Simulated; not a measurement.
# SiAs+ (singlet): correlated methods under varied settings at distance Si1–As2 = 6.344 Å, part 2 of 2

Gaussian basis; the settings change from run to run. Earlier steps stand in the parts before.

**6. CCSD/def2-SVPD**

Contents of in.yaml:

```yaml
crystal:
  periodic: [false, false, false]
  atoms:
    - {symbol: Si, position_ang: [0.000000, 0.000000, 0.000000]}
    - {symbol: As, position_ang: [0.000000, 0.000000, 6.344000]}
basis:
  gaussian: {orbitals: def2-SVPD, fitting: {mean_field: def2-universal-jkfit}}
total_charge: 1
magnetization: {spin_polarized: false}
hamiltonian: {xc: {name: PBE}}
correlation: {method: ccsd, electrons: all}
scf: {lower_state_search: light}
```

Run with:

```console
$ dft run in.yaml --threads 1 --pin off --events-out ev --progress --plain --max-ram 2393MiB
```

Standard output:

```text
Functional definition: PBE
  name "PBE"
  cite "Perdew, Burke & Ernzerhof, Phys. Rev. Lett. 77, 3865 (1996) doi:10.1103/PhysRevLett.77.3865"
  parent pbe
  parameter kappa = 0.804
  parameter beta = 0.06672455060314922
  exchange = pbe_x(kappa = kappa, mu = beta*pi^2/3)
  correlation = pbe_c(beta = beta)
394 factors; integrals over basis functions are off by at most 2.3e-1 eV
mean field evaluation 1: about -68665.3741 eV, gradient 2.8e1 eV
mean field evaluation 2: about -68665.3740 eV, gradient 2.8e1 eV
mean field evaluation 4: about -68493.1517 eV, gradient 9.3e1 eV
mean field evaluation 8: about -68680.5869 eV, gradient 1.0e0 eV
mean field evaluation 16: about -68680.6010 eV, gradient 4.4e-9 eV
mean field evaluation 32: about -68680.4665 eV, gradient 6.1e-2 eV
mean field evaluation 64: about -68680.4665 eV, gradient 8.6e-2 eV
mean field evaluation 96: about -68680.4782 eV, gradient 2.2e0 eV
mean field evaluation 128: about -68680.5948 eV, gradient 3.3e-2 eV
mean field evaluation 160: about -68680.6010 eV, gradient 3.9e-9 eV
mean field -68680.60098557 eV, -2523.9655328361 hartree, gradient 3.9e-9 eV, S^2 0.000000; 5 other end points of the search recorded, 0 dependent functions left out; unrestricted orbitals would lower it
unrestricted determinant -68636.88303320 eV, -2522.3589277200 hartree, S^2 2.0485
reference -68629.33317488 eV, -2522.0814755441 hartree; 23, 23 occupied and 39, 39 virtual orbitals, 394 factors
second order -19.84448072 eV of doubles, -1.69089222 eV of singles
cycle   1  -10.83778616 eV  change   -6.3e-2 eV  update   2.5e-1
cycle   2  -11.64320326 eV  change   -8.1e-1 eV  update   8.5e-2
cycle   3  -11.69451031 eV  change   -5.1e-2 eV  update   7.5e-2
cycle   4  -11.88678436 eV  change   -1.9e-1 eV  update   5.6e-2
cycle   5  -11.95689803 eV  change   -7.0e-2 eV  update   5.1e-2
cycle   6  -12.26303572 eV  change   -3.1e-1 eV  update   4.6e-2
cycle   7  -12.60502820 eV  change   -3.4e-1 eV  update   3.6e-2
cycle   8  -12.67399109 eV  change   -6.9e-2 eV  update   2.7e-2
cycle   9  -12.71038286 eV  change   -3.6e-2 eV  update   2.3e-2
cycle  10  -12.84443499 eV  change   -1.3e-1 eV  update   1.5e-2
cycle  11  -12.91610362 eV  change   -7.2e-2 eV  update   7.9e-3
cycle  12  -12.94865299 eV  change   -3.3e-2 eV  update   5.8e-3
cycle  13  -12.96707756 eV  change   -1.8e-2 eV  update   3.9e-3
cycle  14  -12.96440947 eV  change    2.7e-3 eV  update   3.7e-3
cycle  15  -12.96535842 eV  change   -9.5e-4 eV  update   3.6e-3
cycle  16  -12.96121299 eV  change    4.1e-3 eV  update   3.6e-3
cycle  17  -12.95920398 eV  change    2.0e-3 eV  update   3.6e-3
cycle  18  -12.96590877 eV  change   -6.7e-3 eV  update   3.6e-3
cycle  19  -12.97083036 eV  change   -4.9e-3 eV  update   3.5e-3
cycle  20  -12.97577150 eV  change   -4.9e-3 eV  update   3.7e-3
cycle  21  -12.98210452 eV  change   -6.3e-3 eV  update   3.5e-3
cycle  22  -12.98080901 eV  change    1.3e-3 eV  update   3.5e-3
cycle  23  -12.98153400 eV  change   -7.2e-4 eV  update   3.5e-3
cycle  24  -12.98099166 eV  change    5.4e-4 eV  update   3.5e-3
cycle  25  -12.98242051 eV  change   -1.4e-3 eV  update   3.4e-3
cycle  26  -12.98675444 eV  change   -4.3e-3 eV  update   3.4e-3
cycle  27  -13.05048402 eV  change   -6.4e-2 eV  update   3.4e-3
cycle  28  -12.98742235 eV  change    6.3e-2 eV  update   2.3e-2
cycle  29  -12.99234008 eV  change   -4.9e-3 eV  update   9.6e-3
cycle  30  -12.98053859 eV  change    1.2e-2 eV  update   1.2e-2
cycle  31  -12.96172140 eV  change    1.9e-2 eV  update   1.5e-2
cycle  32  -12.96561487 eV  change   -3.9e-3 eV  update   1.4e-2
cycle  33  -12.98403916 eV  change   -1.8e-2 eV  update   4.2e-3
cycle  34  -13.07749813 eV  change   -9.3e-2 eV  update   7.5e-3
cycle  35  -13.43985095 eV  change   -3.6e-1 eV  update   1.3e-1
cycle  36  -13.29400075 eV  change    1.5e-1 eV  update   3.6e-2
cycle  37  -13.30530222 eV  change   -1.1e-2 eV  update   1.5e-2
cycle  38  -13.27422087 eV  change    3.1e-2 eV  update   9.5e-3
cycle  39  -13.23407447 eV  change    4.0e-2 eV  update   6.5e-3
cycle  40  -13.21029323 eV  change    2.4e-2 eV  update   3.2e-3
cycle  41  -13.20311148 eV  change    7.2e-3 eV  update   1.6e-3
cycle  42  -13.20302441 eV  change    8.7e-5 eV  update   1.1e-3
cycle  43  -13.20463501 eV  change   -1.6e-3 eV  update   8.9e-4
cycle  44  -13.20776752 eV  change   -3.1e-3 eV  update   6.4e-4
cycle  45  -13.20837172 eV  change   -6.0e-4 eV  update   4.4e-4
cycle  46  -13.20742909 eV  change    9.4e-4 eV  update   3.5e-4
cycle  47  -13.20740924 eV  change    2.0e-5 eV  update   3.0e-4
cycle  48  -13.20660358 eV  change    8.1e-4 eV  update   2.9e-4
cycle  49  -13.20503633 eV  change    1.6e-3 eV  update   2.5e-4
cycle  50  -13.20372076 eV  change    1.3e-3 eV  update   1.9e-4
cycle  51  -13.20258098 eV  change    1.1e-3 eV  update   1.3e-4
cycle  52  -13.20221361 eV  change    3.7e-4 eV  update   7.7e-5
cycle  53  -13.20163830 eV  change    5.8e-4 eV  update   4.6e-5
cycle  54  -13.20150569 eV  change    1.3e-4 eV  update   2.6e-5
cycle  55  -13.20129535 eV  change    2.1e-4 eV  update   1.7e-5
cycle  56  -13.20127230 eV  change    2.3e-5 eV  update   1.1e-5
WARN: the results are in doubt because among natural orbitals the method converges to other amplitudes
Total energy: -68642.53444718 eV, -2522.5666133528 hartree
In doubt: among natural orbitals the method converges to other amplitudes
```

Wall time 16 s (1 thread of Arm Neoverse V2, shared host).

From the report: correlation -13.2013 eV; T1 0.073; largest double amplitude 0.80. The orbitals are Kohn-Sham ones, so correlation energy and T1 don't compare with those on Hartree-Fock orbitals. Mind the lines of doubt at the end of the log.

**7. CISD/def2-SVP**

Contents of in.yaml:

```yaml
crystal:
  periodic: [false, false, false]
  atoms:
    - {symbol: Si, position_ang: [0.000000, 0.000000, 0.000000]}
    - {symbol: As, position_ang: [0.000000, 0.000000, 6.344000]}
basis:
  gaussian: {orbitals: def2-SVP}
total_charge: 1
correlation: {active_space: {ras: {orbitals: [4, 0, 27], electrons: 8, max_holes: 2, max_particles: 2}, fixed_orbitals: true}}
scf: {lower_state_search: light}
output: {forces: true}
```

Same command.

Standard output:

```text
Functional definition: HF
  name "HF"
  cite "Fock, Z. Phys. 61, 126 (1930) doi:10.1007/BF01340294"
  parent pbe
  exchange = exact_x
  correlation = 0
482 factors; integrals over basis functions are off by at most 5.0e-5 eV
mean field evaluation 1: about -68622.0392 eV, gradient 2.1e1 eV
mean field evaluation 2: about -68622.0405 eV, gradient 2.1e1 eV
mean field evaluation 4: about -68586.7319 eV, gradient 4.1e1 eV
mean field evaluation 8: about -68622.8335 eV, gradient 1.4e1 eV
mean field evaluation 16: about -68632.6260 eV, gradient 6.5e-4 eV
mean field evaluation 32: about -68632.4576 eV, gradient 1.7e-6 eV
mean field evaluation 64: about -68632.4098 eV, gradient 2.0e0 eV
mean field evaluation 96: about -68632.4630 eV, gradient 1.6e-2 eV
mean field evaluation 128: about -68632.1903 eV, gradient 4.0e-1 eV
mean field evaluation 160: about -68626.6864 eV, gradient 2.6e1 eV
mean field evaluation 192: about -68632.3091 eV, gradient 3.8e0 eV
mean field evaluation 224: about -68632.1863 eV, gradient 2.9e-1 eV
mean field evaluation 256: about -68632.5111 eV, gradient 9.4e-1 eV
mean field evaluation 288: about -68632.4751 eV, gradient 6.3e0 eV
mean field evaluation 320: about -68632.6258 eV, gradient 3.3e-2 eV
mean field -68632.62602443 eV, -2522.2024855330 hartree, gradient 2.7e-6 eV, S^2 0.000000; 22 other end points of the search recorded, 0 dependent functions left out
reference -68632.62602443 eV, -2522.2024855330 hartree; 23, 23 occupied and 27, 27 virtual orbitals, 482 factors
state -68637.25399388 eV, -2522.3725602734 hartree
the calculation of the forces begins
Total energy: -68637.25399388 eV, -2522.3725602734 hartree
Atom 0 at     0.000000     0.000000     0.000000 Å, force     0.000000    -0.000000     0.147624 eV/Å
Atom 1 at     0.000000     0.000000     6.344000 Å, force    -0.000000     0.000000    -0.147624 eV/Å
Dipole moment:     0.000000     0.000000    -3.816860 e Å
```

Run time: 3.5 s. Hardware: 1 thread of Arm Neoverse V2, shared host.

From the report: 4,359 determinants.

**8. NEVPT4(SD)(2,4)/def2-SVP**

Contents of in.yaml:

```yaml
crystal:
  periodic: [false, false, false]
  atoms:
    - {symbol: Si, position_ang: [0.000000, 0.000000, 0.000000]}
    - {symbol: As, position_ang: [0.000000, 0.000000, 6.344000]}
basis:
  gaussian: {orbitals: def2-SVP}
total_charge: 1
correlation: {method: fic_nevpt4_sd, electrons: outside_noble_gas, active_space: {window: {electrons: 2, orbitals: 4}}}
accuracy: high
```

Launched as before.

Standard output:

```text
Functional definition: HF
  name "HF"
  cite "Fock, Z. Phys. 61, 126 (1930) doi:10.1007/BF01340294"
  parent pbe
  exchange = exact_x
  correlation = 0
675 factors; integrals over basis functions are off by at most 4.8e-9 eV
mean field evaluation 1: about -68622.0352 eV, gradient 2.1e1 eV
mean field evaluation 2: about -68622.0403 eV, gradient 2.1e1 eV
mean field evaluation 4: about -68586.6716 eV, gradient 4.2e1 eV
mean field evaluation 8: about -68622.8494 eV, gradient 1.4e1 eV
mean field evaluation 16: about -68632.6259 eV, gradient 5.7e-2 eV
mean field evaluation 32: about -68632.4621 eV, gradient 2.3e-1 eV
mean field evaluation 64: about -68631.6818 eV, gradient 1.1e1 eV
mean field evaluation 96: about -68632.6210 eV, gradient 3.8e-1 eV
mean field evaluation 128: about -68632.5898 eV, gradient 1.7e-1 eV
mean field evaluation 160: about -68632.5748 eV, gradient 6.2e-1 eV
mean field evaluation 192: about -68632.6257 eV, gradient 2.0e-1 eV
mean field evaluation 224: about -68632.5758 eV, gradient 2.4e-1 eV
mean field evaluation 256: about -68632.4060 eV, gradient 4.1e-1 eV
mean field evaluation 288: about -68632.4575 eV, gradient 3.9e-2 eV
mean field evaluation 320: about -68632.4120 eV, gradient 2.2e-1 eV
mean field evaluation 352: about -68632.4675 eV, gradient 3.9e-2 eV
mean field evaluation 384: about -68631.7789 eV, gradient 7.9e0 eV
mean field evaluation 416: about -68632.4676 eV, gradient 7.8e-3 eV
mean field evaluation 448: about -68627.6500 eV, gradient 1.3e1 eV
mean field -68632.62601473 eV, -2522.2024851764 hartree, gradient 1.3e-8 eV, S^2 0.000000; 27 other end points of the search recorded, 0 dependent functions left out; unrestricted orbitals would lower it
reference -68632.62601473 eV, -2522.2024851764 hartree; 23, 23 occupied and 27, 27 virtual orbitals, 675 factors
state -68635.22477788 eV, -2522.2979879606 hartree
state -68635.22477788 eV, -2522.2979879606 hartree; corrected -68639.06892165 eV, -2522.4392576386 hartree
WARN: 2 active orbitals are nearly empty or full. The corrections depend on them more than the energy does, and are more stable in an active space without them
Total energy: -68639.06892165 eV, -2522.4392576386 hartree
```

Run time: 53 s. Hardware: 1 thread of Arm Neoverse V2, shared host.

From the report: 16 determinants; active occupations 1.00, 1.00, 0.00, 0.00. 

**9. The runs in one table**

 † marks a result that the program doubts.

```tsv
level	correlated	functions	energy (eV)	time
CCSD on RHF/def2-SVPD †	all	62	-68642.7478	11 s
CCSD on UHF/def2-SVP †	all	50	-68642.5345	9.5 s
BCCD(T)/cc-pVDZ (on B3LYP orbitals, relativity set) †	outside noble gas	45	-69192.7561	42 s
CASCI(2,4)/cc-pVDZ		45	-68644.0700	0.72 s
CCSD/def2-SVPD (on PBE orbitals) †	all	62	-68642.5344	16 s
CISD/def2-SVP	outside noble gas	50	-68637.2540	3.5 s
NEVPT4(SD)(2,4)/def2-SVP †	outside noble gas	50	-68639.0689	53 s
```

**10. Results**

The summary covers parts 1 to 2.

| quantity | value |
| --- | --- |
| runs | 7 |
| quickest | CASCI(2,4)/cc-pVDZ, 0.72 s |
| slowest | NEVPT4(SD)(2,4)/def2-SVP †, 53 s |

**Reading.** Total energies in different bases, with other cores or another treatment of relativity can't be set against each other. NEVPT4(SD)(2,4)/def2-SVP † took 74 times as long as CASCI(2,4)/cc-pVDZ; the jobs differ in more than the method.
